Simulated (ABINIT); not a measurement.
TeAs:

```
Te As
1.0
     0.00000    2.88632    2.88632
     2.88632    0.00000    2.88632
     2.88632    2.88632    0.00000
Te As
1 1
Cartesian
  2.8863 2.8863 2.8863
  0.0000 0.0000 0.0000
```

The cell comes from a database or a generator and needn't be the stable form of this composition.

The cell isn't the ideal one: volume scaled by 0.92.

Base run:

| Quantity | Value |
| --- | --- |
| Program | ABINIT 10.8.3 (patched build) |
| Functional | PBEsol |
| Potentials or basis | PseudoDojo NC SR PBEsol v0.4.1 standard |
| Cutoff | 1034 eV |
| k mesh | 6 × 6 × 6, with 4 shifts |
| Occupations | fermi-dirac, width 0.05 eV |
| Spin | no spin polarisation |

Its results: pressure 2.8 GPa.

Question: The run is repeated on the same cell with these changes: k mesh from 6 × 6 × 6, with 4 shifts to 6 × 6 × 6. What comes out?

Answer: Pressure 1.7 GPa.

Time and hardware: of two timed runs behind this (inputs of 2 atoms), the shorter needed 28 s of wall time and the longer 2.7 min, on one thread of Intel Xeon 6975P-C (Granite Rapids). For example: PBEsol single point, 28 s. The hosts were shared, so the times are rough.
